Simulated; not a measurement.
# C₂H₄BNS: single points with varied inputs, part 2 of 2

Gaussian basis; the settings change from run to run. Earlier steps stand in the parts before.

### 7 BLYP/def2-SVP

Options: D3(BJ) with three-body dispersion, relativity set to scalar.

Input file in.yaml:

```yaml
crystal:
  periodic: [false, false, false]
  atoms:
    - {symbol: S, position_ang: [-0.892683, 1.053793, 1.814770]}
    - {symbol: C, position_ang: [0.448024, 0.826201, 0.693511]}
    - {symbol: C, position_ang: [0.426486, -0.150129, -0.204559]}
    - {symbol: B, position_ang: [0.723374, -1.154381, -1.295408]}
    - {symbol: N, position_ang: [-0.468435, -1.131470, -0.621459]}
    - {symbol: H, position_ang: [-1.409585, 2.182705, 1.293329]}
    - {symbol: H, position_ang: [1.330121, 1.442215, 0.806892]}
    - {symbol: H, position_ang: [1.332675, -1.706848, -2.142365]}
    - {symbol: H, position_ang: [-1.401376, -1.408287, -0.361813]}
basis:
  gaussian: {orbitals: def2-SVP}
hamiltonian: {xc: {name: BLYP}, dispersion: d3bjatm, pseudopotentials: {relativity: scalar}}
output: {forces: true}
```

On the command line:

```bash
dft run in.yaml --threads 2 --pin off --events-out ev --progress --plain --max-ram 4352MiB
```

Log, shortened:

```text
Functional definition: BLYP
  name "BLYP"
  cite "Becke, Phys. Rev. A 38, 3098 (1988) doi:10.1103/PhysRevA.38.3098"
  cite "Lee, Yang & Parr, Phys. Rev. B 37, 785 (1988) doi:10.1103/PhysRevB.37.785"
[...]
1079 factors; their error is unknown
[...]
mean field -15158.61382238 eV, -557.0687830951 hartree, gradient 2.2e-5 eV, S^2 0.000000; 0 other end points of the search recorded, 0 dependent functions left out
[...]
reference -15158.61414281 eV, -557.0687948704 hartree; 22, 22 occupied and 72, 72 virtual orbitals, 1079 factors
Total energy: -15159.04414413 eV, -557.0845971274 hartree
Relativity: scalar
Atom 0 at    -0.892683     1.053793     1.814770 Å, force    -0.451047    -0.378214     0.800164 eV/Å
Atom 1 at     0.448024     0.826201     0.693511 Å, force     0.137061     0.436791     0.238232 eV/Å
Atom 2 at     0.426486    -0.150129    -0.204559 Å, force     0.546056     0.039519    -0.242029 eV/Å
Atom 3 at     0.723374    -1.154381    -1.295408 Å, force     0.471964    -0.126698    -0.372032 eV/Å
Atom 4 at    -0.468435    -1.131470    -0.621459 Å, force    -0.506930    -0.476319    -0.171601 eV/Å
Atom 5 at    -1.409585     2.182705     1.293329 Å, force    -0.234988     0.512596    -0.216480 eV/Å
Atom 6 at     1.330121     1.442215     0.806892 Å, force     0.524036     0.368895     0.050154 eV/Å
Atom 7 at     1.332675    -1.706848    -2.142365 Å, force     0.196150    -0.191601    -0.285077 eV/Å
Atom 8 at    -1.401376    -1.408287    -0.361813 Å, force    -0.682302    -0.184969     0.198668 eV/Å
Dipole moment:    -0.188647    -0.214279    -0.331813 e Å
```

Wall time 1.7 s (2 threads of Arm Neoverse V1, shared host).

Largest force 0.993 eV/Å, dipole 2.10 D.

### 8 B3LYP5/def2-mTZVP

Options: unrestricted orbitals, atoms shaken by 0.08 Å.

Input file in.yaml:

```yaml
crystal:
  periodic: [false, false, false]
  atoms:
    - {symbol: S, position_ang: [-0.953745, 1.185825, 1.779903]}
    - {symbol: C, position_ang: [0.533754, 0.789247, 0.597427]}
    - {symbol: C, position_ang: [0.341410, -0.131537, -0.205306]}
    - {symbol: B, position_ang: [0.558432, -1.210599, -1.244984]}
    - {symbol: N, position_ang: [-0.488539, -1.110621, -0.646022]}
    - {symbol: H, position_ang: [-1.472446, 2.172812, 1.333770]}
    - {symbol: H, position_ang: [1.296191, 1.507658, 0.797465]}
    - {symbol: H, position_ang: [1.286287, -1.757289, -2.104110]}
    - {symbol: H, position_ang: [-1.477432, -1.341762, -0.346404]}
basis:
  gaussian: {orbitals: def2-mTZVP}
magnetization: {spin_polarized: true, initial_magnetization: 0}
hamiltonian: {xc: {name: B3LYP5}}
output: {forces: true}
```

Same command.

Log, shortened:

```text
Functional definition: B3LYP5
  name "B3LYP5"
  cite "Stephens, Devlin, Chabalowski & Frisch, J. Phys. Chem. 98, 11623 (1994) doi:10.1021/j100096a001"
  cite "Becke, Phys. Rev. A 38, 3098 (1988) doi:10.1103/PhysRevA.38.3098"
  cite "Lee, Yang & Parr, Phys. Rev. B 37, 785 (1988) doi:10.1103/PhysRevB.37.785"
  cite "Vosko, Wilk & Nusair, Can. J. Phys. 58, 1200 (1980) doi:10.1139/p80-159"
[...]
1014 factors; integrals over basis functions are off by at most 1.1e-3 eV
[...]
mean field -15134.77023258 eV, -556.1925473317 hartree, gradient 2.6e-5 eV, S^2 0.000000; 0 other end points of the search recorded, 0 dependent functions left out
[...]
reference -15134.77049669 eV, -556.1925570374 hartree; 22, 22 occupied and 88, 88 virtual orbitals, 1014 factors
Total energy: -15134.77049669 eV, -556.1925570374 hartree
Atom 0 at    -0.953745     1.185825     1.779903 Å, force     2.995671    -5.376674     2.344271 eV/Å
Atom 1 at     0.533754     0.789247     0.597427 Å, force    -2.055711     4.829447     4.555900 eV/Å
Atom 2 at     0.341410    -0.131537    -0.205306 Å, force     1.827618    -3.064712    -3.524304 eV/Å
Atom 3 at     0.558432    -1.210599    -1.244984 Å, force    10.589512    -1.350596    -6.566343 eV/Å
Atom 4 at    -0.488539    -1.110621    -0.646022 Å, force   -12.305559    -0.259546     5.811693 eV/Å
Atom 5 at    -1.472446     2.172812     1.333770 Å, force    -2.124376     4.833106    -2.628318 eV/Å
Atom 6 at     1.296191     1.507658     0.797465 Å, force     0.727933    -0.226351    -0.409225 eV/Å
Atom 7 at     1.286287    -1.757289    -2.104110 Å, force    -1.113805     0.472291     1.038013 eV/Å
Atom 8 at    -1.477432    -1.341762    -0.346404 Å, force     1.458717     0.143034    -0.621686 eV/Å
Dipole moment:    -0.154751    -0.237735    -0.466943 e Å
```

It took 4.3 s on 2 threads of Arm Neoverse V1, shared host.

Largest force 13.611 eV/Å, dipole 2.62 D, ⟨S²⟩ 0.000.

### 9 B3LYP/def2-mTZVPP

This run has charge +1, multiplicity 2, relativity set to none.

Input file in.yaml:

```yaml
crystal:
  periodic: [false, false, false]
  atoms:
    - {symbol: S, position_ang: [-0.892683, 1.053793, 1.814770]}
    - {symbol: C, position_ang: [0.448024, 0.826201, 0.693511]}
    - {symbol: C, position_ang: [0.426486, -0.150129, -0.204559]}
    - {symbol: B, position_ang: [0.723374, -1.154381, -1.295408]}
    - {symbol: N, position_ang: [-0.468435, -1.131470, -0.621459]}
    - {symbol: H, position_ang: [-1.409585, 2.182705, 1.293329]}
    - {symbol: H, position_ang: [1.330121, 1.442215, 0.806892]}
    - {symbol: H, position_ang: [1.332675, -1.706848, -2.142365]}
    - {symbol: H, position_ang: [-1.401376, -1.408287, -0.361813]}
basis:
  gaussian: {orbitals: def2-mTZVPP}
total_charge: 1
magnetization: {spin_polarized: true, initial_magnetization: 1}
hamiltonian: {xc: {name: B3LYP}, pseudopotentials: {relativity: none}}
output: {forces: true}
```

Launched as before.

Log, shortened:

```text
Functional definition: B3LYP
  name "B3LYP"
  cite "Stephens, Devlin, Chabalowski & Frisch, J. Phys. Chem. 98, 11623 (1994) doi:10.1021/j100096a001"
  cite "Becke, Phys. Rev. A 38, 3098 (1988) doi:10.1103/PhysRevA.38.3098"
  cite "Lee, Yang & Parr, Phys. Rev. B 37, 785 (1988) doi:10.1103/PhysRevB.37.785"
  cite "Vosko, Wilk & Nusair, Can. J. Phys. 58, 1200 (1980) doi:10.1139/p80-159"
[...]
1174 factors; integrals over basis functions are off by at most 1.0e-3 eV
[...]
mean field -15133.08957586 eV, -556.1307843363 hartree, gradient 4.5e-5 eV, S^2 0.754963; 2 other end points of the search recorded, 0 dependent functions left out
[...]
reference -15133.08982697 eV, -556.1307935644 hartree; 22, 21 occupied and 106, 107 virtual orbitals, 1174 factors
Total energy: -15133.08982697 eV, -556.1307935644 hartree
Atom 0 at    -0.892683     1.053793     1.814770 Å, force    -0.354622    -0.703973    -0.392830 eV/Å
Atom 1 at     0.448024     0.826201     0.693511 Å, force    -0.150708     1.884890     1.941125 eV/Å
Atom 2 at     0.426486    -0.150129    -0.204559 Å, force    -0.847763    -3.580570    -2.053400 eV/Å
Atom 3 at     0.723374    -1.154381    -1.295408 Å, force     1.139356    -0.186843    -0.927184 eV/Å
Atom 4 at    -0.468435    -1.131470    -0.621459 Å, force     0.394777     1.511269     1.192122 eV/Å
Atom 5 at    -1.409585     2.182705     1.293329 Å, force     0.412359     0.677343     0.290961 eV/Å
Atom 6 at     1.330121     1.442215     0.806892 Å, force    -0.114635     0.440752    -0.310559 eV/Å
Atom 7 at     1.332675    -1.706848    -2.142365 Å, force    -0.080725     0.185036     0.195179 eV/Å
Atom 8 at    -1.401376    -1.408287    -0.361813 Å, force    -0.398039    -0.227904     0.064586 eV/Å
Dipole moment:    -0.077546    -0.096179    -0.310691 e Å
```

Wall time 6.5 s (2 threads of Arm Neoverse V1, shared host).

Largest force 4.214 eV/Å, ⟨S²⟩ 0.755.

### 10 wB97X/def2-TZVPD

This run has relativity set to scalar.

Changes to in.yaml since step 9:

```diff
@@ -13,6 +13,4 @@
 basis:
-  gaussian: {orbitals: def2-mTZVPP}
-total_charge: 1
-magnetization: {spin_polarized: true, initial_magnetization: 1}
-hamiltonian: {xc: {name: B3LYP}, pseudopotentials: {relativity: none}}
+  gaussian: {orbitals: def2-TZVPD}
+hamiltonian: {xc: {name: wB97X}, pseudopotentials: {relativity: scalar}}
 output: {forces: true}
```

Same command.

Log, shortened:

```text
Functional definition: wB97X
  name "wB97X"
  cite "Chai & Head-Gordon, J. Chem. Phys. 128, 084106 (2008) doi:10.1063/1.2834918"
  cite "Becke, J. Chem. Phys. 107, 8554 (1997) doi:10.1063/1.475007"
[...]
  # The coefficients of nought are those of the uniform gas.
[...]
      + exact_x_lr(omega)
[...]
      + integral(e_c_pw_opposite_spin*poly(b97_u_opposite, 1, cos1, cos2, cos3, cos4))
1192 factors; their error is unknown
393 factors; integrals over basis functions are off by at most 3.3e-5 eV
[...]
mean field -15167.96408554 eV, -557.4123989285 hartree, gradient 8.7e-5 eV, S^2 0.000000; 0 other end points of the search recorded, 0 dependent functions left out
[...]
reference -15167.96403338 eV, -557.4123970115 hartree; 22, 22 occupied and 208, 208 virtual orbitals, 1192 factors
Total energy: -15167.96403338 eV, -557.4123970115 hartree
Relativity: scalar
Atom 0 at    -0.892683     1.053793     1.814770 Å, force    -0.084022     0.168951    -0.052311 eV/Å
Atom 1 at     0.448024     0.826201     0.693511 Å, force     0.033865    -0.081573    -0.064192 eV/Å
Atom 2 at     0.426486    -0.150129    -0.204559 Å, force     0.035195     0.135090     0.085791 eV/Å
Atom 3 at     0.723374    -1.154381    -1.295408 Å, force     0.019256    -0.042148    -0.059142 eV/Å
Atom 4 at    -0.468435    -1.131470    -0.621459 Å, force    -0.114936    -0.031656     0.040966 eV/Å
Atom 5 at    -1.409585     2.182705     1.293329 Å, force     0.063583    -0.155951     0.064266 eV/Å
Atom 6 at     1.330121     1.442215     0.806892 Å, force    -0.034518    -0.027437    -0.005948 eV/Å
Atom 7 at     1.332675    -1.706848    -2.142365 Å, force     0.003650     0.009412     0.007821 eV/Å
Atom 8 at    -1.401376    -1.408287    -0.361813 Å, force     0.077927     0.025311    -0.017251 eV/Å
Dipole moment:    -0.099654    -0.249164    -0.408403 e Å
```

Run time: 18 s. Hardware: 2 threads of Arm Neoverse V1, shared host; peak memory 0.77 GiB.

Largest force 0.196 eV/Å, dipole 2.35 D.

### 11 The runs in one table

```csv
level,charge,multiplicity,geometry,functions,energy (eV),time
HF/STO-3G,0,1,relaxed,33,-14921.059,0.35 s
HF/aug-cc-pVDZ,0,1,relaxed,155,-15093.905,1.2 s
revPBE0/6-31++G**,-1,2,"relaxed, point charge",123,-15140.485,12 s
wB97X-V/def2-SVPD,0,1,"shaken, point charge",139,-15130.076,53 s
HSE06/def2-mTZVP,0,1,relaxed,110,-15131.171,4.9 s
BLYP/def2-SVP,0,1,relaxed,94,-15159.044,1.7 s
B3LYP5/def2-mTZVP,0,1,shaken,110,-15134.770,4.3 s
B3LYP/def2-mTZVPP,1,2,relaxed,128,-15133.090,6.5 s
wB97X/def2-TZVPD,0,1,relaxed,230,-15167.964,18 s
```

### 12 Summary of results

This closing draws on all 2 parts.

| quantity | value |
| --- | --- |
| runs | 9 |
| quickest | HF/STO-3G, 0.35 s |
| slowest | wB97X-V/def2-SVPD, 53 s |
| spread of total energies, same state and geometry | 246.9 eV |
| dipole, same state and geometry | 1.87 to 2.35 D |

wB97X-V/def2-SVPD took 151 times as long as HF/STO-3G. The jobs differ in tasks and options as well as level. The totals spread over 247 eV; they can't be compared across methods or bases. Some of these runs are scalar-relativistic and others not, which shifts the totals of all-electron atoms past neon by eV; core potentials, where a basis has them, take the core out of the total altogether. At the PBE0-D4/def2-TZVP geometry and in the same state, runs without warnings or point charges leave forces up to 2.34 eV/Å (HF/STO-3G), against 13.6 eV/Å where the atoms were moved. At that geometry and state the dipole changes by 26 % between the lowest and highest value.
